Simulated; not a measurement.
# CH9GaSi2: single points with varied inputs, part 2 of 2

Gaussian basis; the settings change from run to run.

## 9. wB97X/def2-mTZVP

This run has unrestricted orbitals.

File in.yaml:

```yaml
crystal:
  periodic: [false, false, false]
  atoms:
    - {symbol: Si, position_ang: [-1.549678, 0.122475, 0.301753]}
    - {symbol: C, position_ang: [-0.277525, 1.323183, -0.324680]}
    - {symbol: Si, position_ang: [1.400935, 0.570443, 0.150988]}
    - {symbol: Ga, position_ang: [0.955834, -1.776609, -0.243610]}
    - {symbol: H, position_ang: [-2.928579, 0.290065, -0.226957]}
    - {symbol: H, position_ang: [-1.582762, 0.065724, 1.784390]}
    - {symbol: H, position_ang: [-1.115839, -1.265295, -0.149166]}
    - {symbol: H, position_ang: [-0.429448, 2.333703, 0.061898]}
    - {symbol: H, position_ang: [-0.342193, 1.362250, -1.417096]}
    - {symbol: H, position_ang: [2.495268, 1.166306, -0.668125]}
    - {symbol: H, position_ang: [1.679326, 0.909476, 1.575711]}
    - {symbol: H, position_ang: [0.787993, -2.243218, -1.739727]}
    - {symbol: H, position_ang: [0.906648, -2.858513, 0.894610]}
basis:
  gaussian: {orbitals: def2-mTZVP}
magnetization: {spin_polarized: true, initial_magnetization: 0}
hamiltonian: {xc: {name: wB97X}}
output: {forces: true}
```

On the command line:

```
> dft run in.yaml --threads 4 --pin off --events-out ev --progress --plain --max-ram 10444MiB
```

Standard output:

```text
Functional definition: wB97X
  name "wB97X"
  cite "Chai & Head-Gordon, J. Chem. Phys. 128, 084106 (2008) doi:10.1063/1.2834918"
  cite "Becke, J. Chem. Phys. 107, 8554 (1997) doi:10.1063/1.475007"
  parameter omega = 0.3/bohr
  parameter cx = 0.157706
  parameter cx1 = 0.726479
  parameter cx2 = 1.04760
  parameter cx3 = -5.70635
  parameter cx4 = 13.2794
  parameter css1 = -4.33879
  parameter css2 = 18.2308
  parameter css3 = -31.7430
  parameter css4 = 17.2901
  parameter cos1 = 2.37031
  parameter cos2 = -11.3995
  parameter cos3 = 6.58405
  parameter cos4 = -3.78132
  # The coefficients of nought are those of the uniform gas.
  exchange = spin_sum(e_x_unif_sr(omega)*poly(b97_u_x, 1 - cx, cx1, cx2, cx3, cx4)) + cx*exact_x_sr(omega)
      + exact_x_lr(omega)
  correlation = spin_sum(e_c_pw_same_spin*poly(b97_u_same, 1, css1, css2, css3, css4))
      + integral(e_c_pw_opposite_spin*poly(b97_u_opposite, 1, cos1, cos2, cos3, cos4))
1197 factors; integrals over basis functions are off by at most 1.2e-3 eV
421 factors; integrals over basis functions are off by at most 5.3e-6 eV
mean field evaluation 1: about -69314.3272 eV, gradient 2.9e1 eV
mean field evaluation 2: about -69315.4272 eV, gradient 2.5e1 eV
mean field evaluation 4: about -69317.6349 eV, gradient 1.7e0 eV
mean field evaluation 8: about -69317.6806 eV, gradient 4.8e-2 eV
mean field evaluation 16: about -69317.6806 eV, gradient 8.5e-5 eV
mean field -69317.68058536 eV, -2547.3777763007 hartree, gradient 8.5e-5 eV, S^2 0.000000; 0 other end points of the search recorded, 0 dependent functions left out
the calculation of the forces begins
reference -69317.68054017 eV, -2547.3777746397 hartree; 37, 37 occupied and 89, 89 virtual orbitals, 1197 factors
Total energy: -69317.68054017 eV, -2547.3777746397 hartree
Atom 0 at    -1.549678     0.122475     0.301753 Å, force    -0.286538    -0.093142     0.019569 eV/Å
Atom 1 at    -0.277525     1.323183    -0.324680 Å, force     0.011701    -0.026313    -0.018972 eV/Å
Atom 2 at     1.400935     0.570443     0.150988 Å, force     0.137713     0.018203    -0.009915 eV/Å
Atom 3 at     0.955834    -1.776609    -0.243610 Å, force     0.141911    -0.026108    -0.025177 eV/Å
Atom 4 at    -2.928579     0.290065    -0.226957 Å, force     0.079964    -0.002081     0.041723 eV/Å
Atom 5 at    -1.582762     0.065724     1.784390 Å, force     0.003490    -0.000347    -0.064996 eV/Å
Atom 6 at    -1.115839    -1.265295    -0.149166 Å, force    -0.080238     0.137650     0.057249 eV/Å
Atom 7 at    -0.429448     2.333703     0.061898 Å, force     0.021183    -0.041095    -0.053946 eV/Å
Atom 8 at    -0.342193     1.362250    -1.417096 Å, force     0.004009     0.065855     0.048995 eV/Å
Atom 9 at     2.495268     1.166306    -0.668125 Å, force    -0.042683    -0.033169     0.047679 eV/Å
Atom 10 at     1.679326     0.909476     1.575711 Å, force    -0.003255    -0.017449    -0.053671 eV/Å
Atom 11 at     0.787993    -2.243218    -1.739727 Å, force     0.011519    -0.000078     0.028165 eV/Å
Atom 12 at     0.906648    -2.858513     0.894610 Å, force     0.001224     0.018073    -0.016703 eV/Å
Dipole moment:    -0.197514     0.317169    -0.029983 e Å
```

Run time: 10 s. Hardware: 4 threads of Arm Neoverse V1, shared host; peak memory 0.68 GiB.

Largest force 0.302 eV/Å, dipole 1.80 D, ⟨S²⟩ 0.000.

## 10. CAM-B3LYP/aug-cc-pVDZ

Options: density fitting with def2-universal-jkfit, finite nuclei.

in.yaml: that of step 9 with these lines changed.

```diff
@@ -17,5 +17,3 @@
 basis:
-  gaussian: {orbitals: def2-mTZVP}
-magnetization: {spin_polarized: true, initial_magnetization: 0}
-hamiltonian: {xc: {name: wB97X}}
-output: {forces: true}
+  gaussian: {orbitals: aug-cc-pVDZ, fitting: {mean_field: def2-universal-jkfit}, nuclear_model: gaussian}
+hamiltonian: {xc: {name: CAM-B3LYP}}
```

The command is unchanged.

Standard output, cut to the lines that bear on the results:

```text
Functional definition: CAM-B3LYP
  name "CAM-B3LYP"
  cite "Yanai, Tew & Handy, Chem. Phys. Lett. 393, 51 (2004) doi:10.1016/j.cplett.2004.06.011"
  cite "Iikura, Tsuneda, Yanai & Hirao, J. Chem. Phys. 115, 3540 (2001) doi:10.1063/1.1383587"
  cite "Becke, Phys. Rev. A 38, 3098 (1988) doi:10.1103/PhysRevA.38.3098"
  cite "Lee, Yang & Parr, Phys. Rev. B 37, 785 (1988) doi:10.1103/PhysRevB.37.785"
  cite "Vosko, Wilk & Nusair, Can. J. Phys. 58, 1200 (1980) doi:10.1139/p80-159"
[...]
  # Exact exchange under (alpha + beta erf(omega r))/r, Becke's under what is left of 1/r.
[...]
759 factors; integrals over basis functions are off by at most 3.6e-1 eV
759 factors; integrals over basis functions are off by at most 6.8e-3 eV
[...]
mean field -69317.95557419 eV, -2547.3878819535 hartree, gradient 3.9e-5 eV, S^2 0.000000; 0 other end points of the search recorded, 0 dependent functions left out
reference -69317.95578035 eV, -2547.3878895300 hartree; 37, 37 occupied and 157, 157 virtual orbitals, 759 factors
Total energy: -69317.95578035 eV, -2547.3878895300 hartree
```

Wall time 4 s (4 threads of Arm Neoverse V1, shared host); peak memory 0.69 GiB.

## 11. The runs in one table

| level | charge | multiplicity | geometry | functions | energy (eV) | time |
| --- | --- | --- | --- | --- | --- | --- |
| PBEsol/6-31G | 0 | 3 | relaxed | 82 | -69208.021 | 3.5 s |
| wB97X/STO-3G | 0 | 1 | shaken | 50 | -68924.290 | 5.5 s |
| rPW86-PBE/def2-TZVPP | 0 | 1 | shaken | 289 | -69358.016 | 14 s |
| PBE-QIDH/STO-3G | 0 | 1 | relaxed | 50 | -68478.457 | 3.1 s |
| BHLYP/def2-SVP | 0 | 1 | relaxed | 127 | -69303.064 | 1.6 s |
| B97M-V/ANO-RCC-VTZP | 0 | 1 | shaken | 267 | -69851.661 | 33 s |
| PBEsol/6-31G* | 0 | 1 | shaken | 106 | -69215.895 | 2.6 s |
| wB97X/def2-mTZVP | 0 | 1 | relaxed | 126 | -69317.681 | 10 s |
| CAM-B3LYP/aug-cc-pVDZ | 0 | 1 | relaxed | 194 | -69317.956 | 4 s |

## 12. Outcome

This closing draws on all 2 parts.

| quantity | value |
| --- | --- |
| runs | 9 |
| quickest | BHLYP/def2-SVP, 1.6 s |
| slowest | B97M-V/ANO-RCC-VTZP, 33 s |
| spread of total energies, same state and geometry | 839.5 eV |
| dipole, same state and geometry | 1.74 to 1.80 D |

Run time spans a factor of 20, from BHLYP/def2-SVP to B97M-V/ANO-RCC-VTZP. The jobs differ in tasks and options as well as level. Total energies at one charge and spin differ by 839 eV between levels, so only differences within one level mean anything. At the PBE0-D4/def2-TZVP geometry and in the same state, the sound runs without point charges leave forces up to 0.37 eV/Å (BHLYP/def2-SVP), against 11.6 eV/Å where the atoms were moved.
